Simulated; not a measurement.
**Mo: short molecular dynamics**

Aim: for Mo, relax the cell and follow short trajectories in a supercell.

Program: an electronic-structure code. Level of theory: DFT PBEsol, scalar-relativistic, plane waves, PAW. These are calculated values, not measurements.

## (1) The system as given

Symmetry: P6/mmm, No. 191, hexagonal system. Conventional cell: a = 2.736 Å, b = 2.736 Å, c = 2.555 Å, α = 90.00°, β = 90.00°, γ = 120.00°. Mo (site symmetry 6/mmm) is surrounded by 8 Mo at 2.56 to 2.74 Å.

Coordinates:

```
CELL_PARAMETERS angstrom
2.73551 0.00000 0.00000
-1.36776 2.36902 0.00000
0.00000 0.00000 2.55518
ATOMIC_POSITIONS crystal
Mo 0.00000 0.00000 0.50000
```

Source of the structure: the Materials Project (structure only).

## (2) Quick check of gap, pressure and forces

Contents of input.yaml:

```yaml
crystal:
  lattice:
    - [2.7355103972, 0.0, 0.0]
    - [-1.3677551986, 2.3690214963, 0.0]
    - [0.0, 0.0, 2.5551807]
  atoms:
    - { symbol: Mo, position: [0.0, 0.0, 0.5] }
basis:
  ecutwfc: 420
kpoints:
  mp_grid: { grid: [6, 6, 8] }
hamiltonian:
  xc: pbesol
scf:
  occupations: { method: gaussian, width: 0.1 }
output:
  forces: true
  stress: true
  eigenvalues: true
```

On the command line:

```console
$ dft run input.yaml --threads 4 --pin off --max-ram 9216MiB --backend cpu --events-out ev --progress --plain --runs-dir out
```

Output:

```text
Warning: RAYON_NUM_THREADS=4 ignored (pool sized by the plan → 4); use --threads N
Engine: dft, x86_64-unknown-linux-gnu
Pseudopotentials: kind: paw
Pseudopotential: Mo, paw, valence charge 14, recommended cutoff 420 eV (normal), Mo.paw
Functional definition: PBEsol
  exchange = pbesol_x
  correlation = pbesol_c
Crystal: 1 atoms, lattice volume = 16.559 Å³
Basis set: ecut = 420 eV, 327 PW (Γ), exchange–correlation on 40×40×36 points (8 copies of the dense FFT grid, shifted against one another)
Bands: 11, of which v1, the nominal top of the filled ones, is band 7 counted from 1 (6 counted from 0)
Symmetry: 24 space group operations
Space group: P6/mmm (ITA 191), of the structure as read, at distance tolerance 2.5e-5 Å
k-points: 35 of 288
Non-local potential: Mo, projectors of the file, l = 0: 3, l = 1: 2, l = 2: 2, l = 3: 1
PAW form: soft (Blöchl's): semilocal exchange-correlation on the pseudo side does not see the compensation charge
PAW frozen core: Mo, regenerated for the run's functional, and the local potential with it (the file was generated under x = pbe(κ = 0.804, μ = 0.2195149727645171), c = pbe(β = 0.06672455060314922))
PAW one-centre angular grid: Mo, 590 points (default); XC on 64 Gauss nodes
Initial density: superposition of atomic densities (neutral atoms: chi_scale 0, normalization atom), corrected by the library's trained network
Initial wavefunctions: pseudopotential atomic-orbital guess
Functional: x = pbesol(κ = 0.804, μ = 0.12345679012345678), c = pbesol(β = 0.046)
SCF iter   1: F=—  HF=-4896.541286 eV  |F-HF|=—  |Δ(HF+E_count)|=         —  Δρ=1.00e-2  dr2=1.18e-2  ethr=1.77e-3  ⟨swp⟩=5.0  Hψ=2245  notcnv=0
preconditioner: auto → none  [insulator: Δε(μ)=0.106 eV  Ē_g=7.693 eV  σ=0.100 eV  W_gap=0.52  n_scr=8 (ndim 8)  ℏωp=22.4 eV  f_vac=0.000  D(μ)=1.45/eV (n_scr^D=20)  ε∞_Penn≈9.4]
SCF iter   2: F=—  HF=-4896.536642 eV  |F-HF|=—  |Δ(HF+E_count)|=   4.64e-3  Δρ=2.33e-3  dr2=3.02e-4  ethr=8.44e-5  ⟨swp⟩=2.3  Hψ=866  notcnv=0
SCF iter   3: F=—  HF=-4896.536584 eV  |F-HF|=—  |Δ(HF+E_count)|=   5.74e-5  Δρ=1.04e-3  dr2=5.69e-5  ethr=2.16e-6  ⟨swp⟩=1.3  Hψ=438  notcnv=0
SCF iter   4: F=—  HF=-4896.536579 eV  |F-HF|=—  |Δ(HF+E_count)|=   5.16e-6  Δρ=1.19e-4  dr2=2.01e-6  ethr=4.07e-7  ⟨swp⟩=1.9  Hψ=472  notcnv=0
iter 5 did not close the SCF: its close was put off for the readings that it lacked (scf_convergence_deferred on its scf_iter line)
SCF iter   5: F=-4896.536579 eV  HF=-4896.536579 eV  |F-HF|=1.35e-8  |Δ(HF+E_count)|=   6.07e-7  Δρ=3.09e-5  dr2=4.12e-8  ethr=1.44e-8  ⟨swp⟩=2.5  Hψ=605  notcnv=0
SCF iter   6: F=-4896.536579 eV  HF=-4896.536579 eV  |F-HF|=1.64e-11  |Δ(HF+E_count)|=   1.60e-8  Δρ=2.19e-6  dr2=2.91e-10  ethr=2.94e-10  ⟨swp⟩=2.2  Hψ=1224  notcnv=0
SCF 1 converged in 6 iterations: F = -4896.536579 eV  dr2 = 2.91e-10
SCF converged after 6 iterations
Free energy (F): -4896.536579 eV
Harris-Foulkes:  -4896.536579 eV  (|F-HF|=1.64e-11)
Internal energy: -4896.527956 eV  (E = F + TS)
E sigma→0 (E₀):  -4896.532267 eV
Entropy (-TS):   -0.008623 eV (-8.623 meV/atom)
Fermi energy:    19.470187 eV
--- Per-component energies (eV) ---
  E_band       = -73.474593
  E_kinetic    = 441.677689
  E_local      = -861.492239  (includes V_loc(G=0)·N_el)
  E_nonlocal   = 146.251969
  E_hartree    = 286.935884
  E_xc         = -181.934056
  E_vxc        = -227.866824  (∫ρ·V_xc dr)
  E_paw        = -3144.365874  (= ΣΔE_a)
  E_vpaw       = -145.917344  (= ΣTr[D̂ρ^β])
  E_aug_tail   = 0.000038  (compensation charges beyond the density's cutoff)
  E_ewald      = -1583.810666
  E_core_change = 0.209299  (= ΣΔE_core)
  E_smearing   = -0.008623  (= −TS)
  E_closure    = 0.000000  (closes the sum)
  Σ components = -4896.536579   (vs F -4896.536579, Δ=0.00e0)
--- Forces (eV/Å), atoms counted from 1 ---
  atom   1  Mo     0.00000000     0.00000000     0.00000000
  max |Σ_I F_I| component: 3.29e-32 eV/Å
--- Stress (GPa, compression-positive) ---
       -2.114292      -0.000000      -0.000000
        0.000000      -2.114292      -0.000000
       -0.000000      -0.000000      -5.669070
  P = ⅓ Tr σ = -3.2992 GPa (-32.992 kbar)
--- Band table (eV; the first three rows and the last of 35) ---
  k-point 0: bands = ["-41.4929", "-14.7902", "-14.7902", "-14.7238", "12.6562", "15.1488", "18.5569", "18.5569", "23.5763", "23.5763", "32.3742"]
  k-point 1: bands = ["-41.4585", "-14.9939", "-14.7671", "-14.7671", "13.1074", "15.7485", "18.6670", "18.6670", "22.9571", "22.9571", "32.6708"]
  k-point 2: bands = ["-41.3743", "-15.6158", "-14.7109", "-14.7109", "14.1099", "17.4077", "18.9456", "18.9456", "21.6972", "21.6972", "30.4307"]
  k-point 34: bands = ["-41.0098", "-16.1377", "-15.5420", "-15.5420", "15.6487", "15.6487", "19.3732", "19.3732", "24.7269", "30.1400", "34.3245"]
```

Run time: 0.94 s. Hardware: 4 threads of Intel Xeon at 2.50GHz (Skylake/Cascade Lake), shared host; peak memory 0.29 GiB.

From the probe: pressure -3.3 GPa, largest force 0.00 eV/Å, gap on this mesh none (metal). By this gap the next run takes a mesh of 18×18×16.

## (3) The relaxation

input.yaml, as its differences from that of step 2:

```diff
@@ -10,3 +10,3 @@
 kpoints:
-  mp_grid: { grid: [6, 6, 8] }
+  mp_grid: { grid: [18, 18, 16] }
 hamiltonian:
@@ -19 +19,10 @@
   eigenvalues: true
+  write_density: true
+  write_potential: true
+  elf: true
+  volumetric_format: npy
+relax:
+  adjacent_minimum: "off"
+  f_tol: 0.005
+  max_steps: 80
+  cell: { stress_tol: 0.05 }
```

On the command line:

```console
$ dft run input.yaml --threads 4 --pin off --max-ram 9216MiB --backend cpu --events-out ev --progress --plain --runs-dir out
```

Output:

```text
Warning: RAYON_NUM_THREADS=4 ignored (pool sized by the plan → 4); use --threads N
[... 6 set-up lines as earlier in the session ...]
Crystal: 1 atoms, lattice volume = 16.559 Å³
Basis set: ecut = 420 eV, 327 PW (Γ), exchange–correlation on 40×40×36 points (8 copies of the dense FFT grid, shifted against one another)
Bands: 11, of which v1, the nominal top of the filled ones, is band 7 counted from 1 (6 counted from 0)
[... 2 set-up lines as earlier in the session ...]
k-points: 333 of 5184
[... 7 set-up lines as earlier in the session ...]
SCF iter   1: F=—  HF=-4896.554013 eV  |F-HF|=—  |Δ(HF+E_count)|=         —  Δρ=7.87e-3  dr2=7.31e-3  ethr=1.77e-3  ⟨swp⟩=5.0  Hψ=21299  notcnv=0
preconditioner: auto → none  [metal: Δε(μ)=0.004 eV  Ē_g=7.674 eV  σ=0.100 eV  W_gap=0.02  n_scr=8 (ndim 8)  ℏωp=22.4 eV  f_vac=0.000  D(μ)=1.04/eV (n_scr^D=8)  sad-step TF]
SCF iter   2: F=—  HF=-4896.551593 eV  |F-HF|=—  |Δ(HF+E_count)|=   2.42e-3  Δρ=3.62e-3  dr2=1.51e-3  ethr=5.22e-5  ⟨swp⟩=1.6  Hψ=6952  notcnv=0
SCF iter   3: F=—  HF=-4896.551074 eV  |F-HF|=—  |Δ(HF+E_count)|=   5.20e-4  Δρ=3.09e-4  dr2=7.56e-6  ethr=1.08e-5  ⟨swp⟩=2.9  Hψ=5746  notcnv=0
SCF iter   4: F=—  HF=-4896.551081 eV  |F-HF|=—  |Δ(HF+E_count)|=   7.34e-6  Δρ=1.28e-4  dr2=2.48e-6  ethr=5.40e-8  ⟨swp⟩=2.0  Hψ=6014  notcnv=0
iter 5 did not close the SCF: its close was put off for the readings that it lacked (scf_convergence_deferred on its scf_iter line)
SCF iter   5: F=-4896.551081 eV  HF=-4896.551081 eV  |F-HF|=1.65e-8  |Δ(HF+E_count)|=   7.30e-7  Δρ=2.31e-5  dr2=3.37e-8  ethr=1.77e-8  ⟨swp⟩=2.9  Hψ=5687  notcnv=0
SCF iter   6: F=-4896.551081 eV  HF=-4896.551081 eV  |F-HF|=1.08e-9  |Δ(HF+E_count)|=   2.25e-8  Δρ=3.56e-6  dr2=1.12e-9  ethr=2.41e-10  ⟨swp⟩=5.0  Hψ=18846  notcnv=0
SCF 1 converged in 6 iterations: F = -4896.551081 eV  dr2 = 1.12e-9
relax step   1: F+E_penalty+E_count = -4896.55108059 eV  Δ(F+E_penalty+E_count) = +0.000e0 eV  max|allowed force component| = 0.000e0 eV/Å  Δτ_max = 0.0000 Å  P = -4.112 GPa  Ω = 16.559 Å³  (6 SCF iters, dr2 threshold 1.00e-7 eV, accepted)
Crystal: 1 atoms, lattice volume = 15.925 Å³
Basis set: ecut = 420 eV, 315 PW (Γ), exchange–correlation on 40×40×36 points (8 copies of the dense FFT grid, shifted against one another)
Initial density: handed on by an earlier stage of this run
Initial wavefunctions: those handed on with the density
iter 1 solved again at ethr=1.12e-5 eV; its pass at ethr=3.10e-3 eV (dr2=1.57e-3 eV) is discarded
SCF iter   1: F=—  HF=-4896.557970 eV  |F-HF|=—  |Δ(HF+E_count)|=         —  Δρ=3.76e-3  dr2=1.64e-3  ethr=1.12e-5  ⟨swp⟩=1.7  Hψ=27824  notcnv=0
preconditioner: auto → none  [metal: Δε(μ)=0.011 eV  Ē_g=7.993 eV  σ=0.100 eV  W_gap=0.06  n_scr=8 (ndim 8)  ℏωp=22.8 eV  f_vac=0.000  D(μ)=1.00/eV (n_scr^D=8)]
SCF iter   2: F=—  HF=-4896.557517 eV  |F-HF|=—  |Δ(HF+E_count)|=   4.53e-4  Δρ=1.31e-3  dr2=8.04e-5  ethr=1.12e-5  ⟨swp⟩=2.2  Hψ=5660  notcnv=0
SCF iter   3: F=—  HF=-4896.557532 eV  |F-HF|=—  |Δ(HF+E_count)|=   1.49e-5  Δρ=4.15e-4  dr2=5.82e-6  ethr=5.74e-7  ⟨swp⟩=1.1  Hψ=3726  notcnv=0
SCF iter   4: F=—  HF=-4896.557536 eV  |F-HF|=—  |Δ(HF+E_count)|=   4.45e-6  Δρ=4.35e-5  dr2=1.78e-7  ethr=4.15e-8  ⟨swp⟩=2.1  Hψ=5664  notcnv=0
SCF iter   5: F=-4896.557536 eV  HF=-4896.557536 eV  |F-HF|=5.24e-9  |Δ(HF+E_count)|=   1.83e-8  Δρ=1.32e-5  dr2=8.68e-9  ethr=7.14e-10  ⟨swp⟩=8.2  Hψ=23653  notcnv=0
SCF 2 converged in 5 iterations: F = -4896.557536 eV  dr2 = 8.68e-9
relax step   2: F+E_penalty+E_count = -4896.55753618 eV  Δ(F+E_penalty+E_count) = -6.456e-3 eV  max|allowed force component| = 0.000e0 eV/Å  Δτ_max = 0.0000 Å  P = +4.451 GPa  Ω = 15.925 Å³  energy of the carried Pulay correction = +1.007e-4 eV  (5 SCF iters, dr2 threshold 1.00e-7 eV, accepted)
Crystal: 1 atoms, lattice volume = 16.212 Å³
iter 1 solved again at ethr=5.95e-7 eV; its pass at ethr=3.10e-3 eV (dr2=8.34e-5 eV) is discarded
SCF iter   1: F=—  HF=-4896.562132 eV  |F-HF|=—  |Δ(HF+E_count)|=         —  Δρ=1.06e-3  dr2=1.08e-4  ethr=5.95e-7  ⟨swp⟩=3.3  Hψ=28536  notcnv=0
preconditioner: auto → none  [metal: Δε(μ)=0.014 eV  Ē_g=7.845 eV  σ=0.100 eV  W_gap=0.08  n_scr=8 (ndim 8)  ℏωp=22.6 eV  f_vac=0.000  D(μ)=1.07/eV (n_scr^D=8)]
SCF iter   2: F=—  HF=-4896.562128 eV  |F-HF|=—  |Δ(HF+E_count)|=   3.76e-6  Δρ=4.39e-4  dr2=1.02e-5  ethr=5.95e-7  ⟨swp⟩=2.1  Hψ=5394  notcnv=0
SCF iter   3: F=—  HF=-4896.562135 eV  |F-HF|=—  |Δ(HF+E_count)|=   6.32e-6  Δρ=1.18e-4  dr2=7.22e-7  ethr=7.27e-8  ⟨swp⟩=1.0  Hψ=3663  notcnv=0
SCF iter   4: F=-4896.562135 eV  HF=-4896.562135 eV  |F-HF|=5.92e-10  |Δ(HF+E_count)|=   6.61e-7  Δρ=7.93e-6  dr2=4.19e-9  ethr=7.14e-10  ⟨swp⟩=8.0  Hψ=23334  notcnv=0
SCF 3 converged in 4 iterations: F = -4896.562135 eV  dr2 = 4.19e-9
relax step   3: F+E_penalty+E_count = -4896.56213546 eV  Δ(F+E_penalty+E_count) = -4.599e-3 eV  max|allowed force component| = 0.000e0 eV/Å  Δτ_max = 0.0000 Å  P = +0.246 GPa  Ω = 16.212 Å³  energy of the carried Pulay correction = +5.877e-5 eV  (4 SCF iters, dr2 threshold 1.00e-7 eV, accepted)
Crystal: 1 atoms, lattice volume = 16.225 Å³
iter 1 solved again at ethr=5.11e-7 eV; its pass at ethr=3.10e-3 eV (dr2=7.16e-5 eV) is discarded
SCF iter   1: F=—  HF=-4896.562396 eV  |F-HF|=—  |Δ(HF+E_count)|=         —  Δρ=1.00e-3  dr2=1.50e-4  ethr=5.11e-7  ⟨swp⟩=2.0  Hψ=25598  notcnv=0
eigensolver tolerance schedule calibrated: the retry pair's looser diagonalisation under-reported the residual by θ = 0.52 (0.14/decade); ethr = c·dr2/N_el runs at the constant in force after the calibration composes with the one it found (an armed cap, an earlier calibration), c = 5.3e-2
preconditioner: auto → none  [metal: Δε(μ)=0.010 eV  Ē_g=7.846 eV  σ=0.100 eV  W_gap=0.05  n_scr=8 (ndim 8)  ℏωp=22.6 eV  f_vac=0.000  D(μ)=1.09/eV (n_scr^D=8)]
SCF iter   2: F=—  HF=-4896.562345 eV  |F-HF|=—  |Δ(HF+E_count)|=   5.08e-5  Δρ=2.96e-4  dr2=4.86e-6  ethr=5.11e-7  ⟨swp⟩=2.3  Hψ=5652  notcnv=0
SCF iter   3: F=—  HF=-4896.562343 eV  |F-HF|=—  |Δ(HF+E_count)|=   1.52e-6  Δρ=1.03e-4  dr2=4.64e-7  ethr=1.82e-8  ⟨swp⟩=2.1  Hψ=5138  notcnv=0
SCF iter   4: F=-4896.562343 eV  HF=-4896.562343 eV  |F-HF|=7.54e-9  |Δ(HF+E_count)|=   1.73e-9  Δρ=1.11e-5  dr2=1.21e-8  ethr=3.75e-10  ⟨swp⟩=8.0  Hψ=22676  notcnv=0
SCF 4 converged in 4 iterations: F = -4896.562343 eV  dr2 = 1.21e-8
relax step   4: F+E_penalty+E_count = -4896.56234325 eV  Δ(F+E_penalty+E_count) = -2.078e-4 eV  max|allowed force component| = 0.000e0 eV/Å  Δτ_max = 0.0000 Å  P = +0.068 GPa  Ω = 16.225 Å³  energy of the carried Pulay correction = +5.856e-5 eV  (4 SCF iters, dr2 threshold 1.00e-7 eV, accepted)
Crystal: 1 atoms, lattice volume = 16.231 Å³
iter 1 solved again at ethr=4.51e-9 eV; its pass at ethr=3.10e-3 eV (dr2=6.31e-7 eV) is discarded
SCF iter   1: F=—  HF=-4896.562346 eV  |F-HF|=—  |Δ(HF+E_count)|=         —  Δρ=8.90e-5  dr2=1.23e-6  ethr=4.51e-9  ⟨swp⟩=2.1  Hψ=24992  notcnv=0
preconditioner: auto → none  [metal: Δε(μ)=0.011 eV  Ē_g=7.842 eV  σ=0.100 eV  W_gap=0.06  n_scr=8 (ndim 8)  ℏωp=22.6 eV  f_vac=0.000  D(μ)=1.09/eV (n_scr^D=8)]
SCF iter   2: F=-4896.562345 eV  HF=-4896.562345 eV  |F-HF|=1.02e-8  |Δ(HF+E_count)|=   1.15e-6  Δρ=2.43e-5  dr2=3.41e-8  ethr=3.67e-10  ⟨swp⟩=5.6  Hψ=20453  notcnv=0
SCF 5 converged in 2 iterations: F = -4896.562345 eV  dr2 = 3.41e-8
relax step   5: F+E_penalty+E_count = -4896.56234484 eV  Δ(F+E_penalty+E_count) = -1.594e-6 eV  max|allowed force component| = 0.000e0 eV/Å  Δτ_max = 0.0000 Å  P = -0.012 GPa  Ω = 16.231 Å³  energy of the carried Pulay correction = +5.757e-5 eV  (2 SCF iters, dr2 threshold 5.14e-8 eV, accepted)
Initial wavefunctions: pseudopotential atomic-orbital guess (no wavefunctions were taken with the density)
iter 1 solved again at ethr=3.40e-8 eV; its pass at ethr=3.10e-3 eV (dr2=4.77e-6 eV) is discarded
SCF iter   1: F=—  HF=-4896.562283 eV  |F-HF|=—  |Δ(HF+E_count)|=         —  Δρ=6.05e-5  dr2=1.01e-7  ethr=3.40e-8  ⟨swp⟩=3.2  Hψ=32133  notcnv=0
SCF iter   2: F=—  HF=-4896.562282 eV  |F-HF|=—  |Δ(HF+E_count)|=   9.52e-7  Δρ=2.86e-5  dr2=1.73e-8  ethr=7.22e-10  ⟨swp⟩=1.4  Hψ=4219  notcnv=0
SCF iter   3: F=—  HF=-4896.562282 eV  |F-HF|=—  |Δ(HF+E_count)|=   9.39e-9  Δρ=4.54e-6  dr2=6.60e-10  ethr=1.24e-10  ⟨swp⟩=1.0  Hψ=3713  notcnv=0
SCF iter   4: F=—  HF=-4896.562282 eV  |F-HF|=—  |Δ(HF+E_count)|=  3.15e-10  Δρ=6.35e-7  dr2=1.97e-11  ethr=4.72e-12  ⟨swp⟩=2.6  Hψ=6072  notcnv=0
SCF iter   5: F=-4896.562282 eV  HF=-4896.562282 eV  |F-HF|=9.09e-13  |Δ(HF+E_count)|=  6.37e-12  Δρ=1.64e-7  dr2=2.28e-12  ethr=1.00e-12  ⟨swp⟩=5.0  Hψ=13101  notcnv=0
SCF 6 converged in 5 iterations: F = -4896.562282 eV  dr2 = 2.28e-12
relax step   6: F+E_penalty+E_count = -4896.56228190 eV  Δ(F+E_penalty+E_count) = +6.294e-5 eV  max|allowed force component| = 0.000e0 eV/Å  Δτ_max = 0.0000 Å  P = -0.009 GPa  Ω = 16.231 Å³  stress off target by 1.15e-2 GPa  SCF on the basis re-selected at this cell (its energy is not comparable with the rows above)  (5 SCF iters)
basis re-selected at this cell: Δ(F+E_penalty+E_count) = +6.294e-5 eV, ΔP = +0.003 GPa vs the last step (what re-selecting the basis moved, of the pressure what is left beyond the Pulay correction that the steps carried, after the strain that the cell walked since its last selection, with what the two solves' SCF thresholds leave and, on support functions, any second-order correction that the steps lacked; it is no measure of the basis error at this ecutwfc). This SCF's stress stands 1.15e-2 GPa from its target on what of the cell is left free (relax.cell.stress_tol is 5.00e-2 GPa) and its largest allowed force component is 0.00e0 eV/Å (relax.f_tol is 5.00e-3 eV/Å): within both
SCF converged after 5 iterations
Free energy (F): -4896.562282 eV
Harris-Foulkes:  -4896.562282 eV  (|F-HF|=9.09e-13)
Internal energy: -4896.556850 eV  (E = F + TS)
E sigma→0 (E₀):  -4896.559566 eV
Entropy (-TS):   -0.005432 eV (-5.432 meV/atom)
Fermi energy:    19.873209 eV
--- Per-component energies (eV) ---
  E_band       = -67.322276
  E_kinetic    = 442.548592
  E_local      = -847.802244  (includes V_loc(G=0)·N_el)
  E_nonlocal   = 146.520960
  E_hartree    = 282.888646
  E_xc         = -182.218531
  E_vxc        = -228.248394  (∫ρ·V_xc dr)
  E_paw        = -3144.505045  (= ΣΔE_a)
  E_vpaw       = -146.118484  (= ΣTr[D̂ρ^β])
  E_aug_tail   = 0.000039  (compensation charges beyond the density's cutoff)
  E_ewald      = -1594.198566
  E_core_change = 0.209299  (= ΣΔE_core)
  E_smearing   = -0.005432  (= −TS)
  E_closure    = 0.000000  (closes the sum)
  Σ components = -4896.562282   (vs F -4896.562282, Δ=0.00e0)
--- Forces (eV/Å), atoms counted from 1 ---
  atom   1  Mo    -0.00000000     0.00000000     0.00000000
  max |Σ_I F_I| component: 6.57e-32 eV/Å
--- Stress (GPa, compression-positive) ---
       -0.008381       0.000000       0.000000
        0.000000      -0.008381      -0.000000
        0.000000      -0.000000      -0.011470
  P = ⅓ Tr σ = -0.0094 GPa (-0.094 kbar)
--- Band table (eV; the first three rows and the last of 333) ---
  k-point 0: bands = ["-41.0429", "-14.3378", "-14.3378", "-14.0966", "13.0599", "15.4313", "18.9508", "18.9508", "24.2658", "24.2658", "32.6559"]
  k-point 1: bands = ["-41.0314", "-14.3301", "-14.3301", "-14.1841", "13.1859", "15.6079", "18.9838", "18.9838", "24.0640", "24.0640", "32.7365"]
  k-point 2: bands = ["-40.9984", "-14.4291", "-14.3082", "-14.3082", "13.5265", "16.1401", "19.0791", "19.0791", "23.5280", "23.5280", "32.9762"]
  k-point 332: bands = ["-40.4955", "-15.8847", "-15.0210", "-15.0210", "15.8822", "15.8822", "19.9375", "19.9375", "25.4855", "31.1370", "34.8851"]
--- Relaxed structure (5 steps of the walk, 5 accepted, 1 SCFs on fresh bases) ---
  F+E_penalty+E_count = -4896.56228190 eV   max|allowed force component| = 0.000e0 eV/Å   (the final SCF, on the basis selected at the relaxed cell)
  cell:  # Å, volume = 16.2305 Å³
    - [2.7423354204076444, 4.960747252937067e-33, 1.1712875458323626e-33]
    - [-1.3711677102038222, 2.3749321397708982, -9.733156180796759e-19]
    - [1.222788804348215e-33, -1.0497993733760514e-18, 2.49207108163086]
  atoms:
    - { symbol: Mo, position: [0.0, 0.0, 0.5000000000000001] }
```

Run time: 16 s. Hardware: 4 threads of Intel Xeon at 2.50GHz (Skylake/Cascade Lake), shared host; peak memory 0.41 GiB.

The steps of the relaxation:

| step | energy from step 1 (eV/cell) | largest force component (eV/Å) | pressure (GPa) | volume (Å³) |
| --- | --- | --- | --- | --- |
| 1 | 0.0000 | 0.0000 | -4.11 | 16.56 |
| 2 | -0.0065 | 0.0000 | 4.45 | 15.93 |
| 3 | -0.0111 | 0.0000 | 0.25 | 16.21 |
| 4 | -0.0113 | 0.0000 | 0.07 | 16.22 |
| 5 | -0.0113 | 0.0000 | -0.01 | 16.23 |
| 6 | -0.0112 | 0.0000 | -0.01 | 16.23 |

Step 1 is the start. Step 6 repeats the geometry before it on a plane-wave basis chosen anew for that cell, so its energy need not be comparable with the rows above.

|  | before | after | change |
| --- | --- | --- | --- |
| a (Å) | 2.736 | 2.742 | +0.2 % |
| b (Å) | 2.736 | 2.742 | +0.2 % |
| c (Å) | 2.555 | 2.492 | -2.5 % |
| volume (Å³/atom) | 16.56 | 16.23 | -2.0 % |
| shortest distance (Å) | 2.555 | 2.492 | -2.5 % |
| space group (0.01 Å) | P6/mmm | P6/mmm | same |

Forces and stress were held to the start's 24 operations: a distortion of lower symmetry was not tested.

Density in a lattice plane of the grid's cell (edges 2.74 and 2.49 Å, at 0.000 of the third edge), which holds Mo.

Ten even steps from '0' (0.19 e/Å³) to '9' (6.54 e/Å³):
```
000000000000000000000000
111000000000000000000011
221110000000000000001112
443221000000000000012234
665432100000000000123456
887653210000000001235678
999864311000000011346899
999975421000000012457999
999986421000000012468999
999975421000000012457999
999864311000000011346899
887653210000000001235678
665432100000000000123456
443221000000000000012234
221110000000000000001112
111000000000000000000011
000000000000000000000000
000000000000000000000000
```
Columns run along the first of these edges and rows up along the second, over one cell in 24 and 18 even steps from the bottom left corner. Atoms in the plane (fractional): Mo at (1.00, 0.50).

ELF in the same plane.

Ten even steps from ' ' (0.19) to '@' (0.75):
```
::::::............::::------::::............::::
====--::....    ....::::::::::....    ....::--==
##**++==--..        ....::....        ..--==++**
@@@@%%##++--..        ..::..        ..--++##%%@@
@@@@@@%%##++--..      ......      ..--++##%%@@@@
%%@@@@@@%%##++--..    ......    ..--++##%%@@@@@@
**##%%@@@@@@##++::......::......::++##@@@@@@%%##
--==**%%@@@@%%**--::....::....::--**%%@@@@%%**==
::--++%%@@@@%%**==::....::....::==**%%@@@@%%++--
--==**%%@@@@%%**--::....::....::--**%%@@@@%%**==
**##%%@@@@@@##++::......::......::++##@@@@@@%%##
%%@@@@@@%%##++--..    ......    ..--++##%%@@@@@@
@@@@@@%%##++--..      ......      ..--++##%%@@@@
@@@@%%##++--..        ..::..        ..--++##%%@@
##**++==--..        ....::....        ..--==++**
====--::....    ....::::::::::....    ....::--==
::::::............::::------::::............::::
::::::::......::::::----------::::::......::::::
```
Columns run along the first of these edges and rows up along the second, over one cell in 24 and 18 even steps from the bottom left corner. Atoms in the plane (fractional): Mo at (1.00, 0.50).

Both are smooth fields of the valence electrons: close to the nuclei they are not physical.

[end of part 1 of 2]
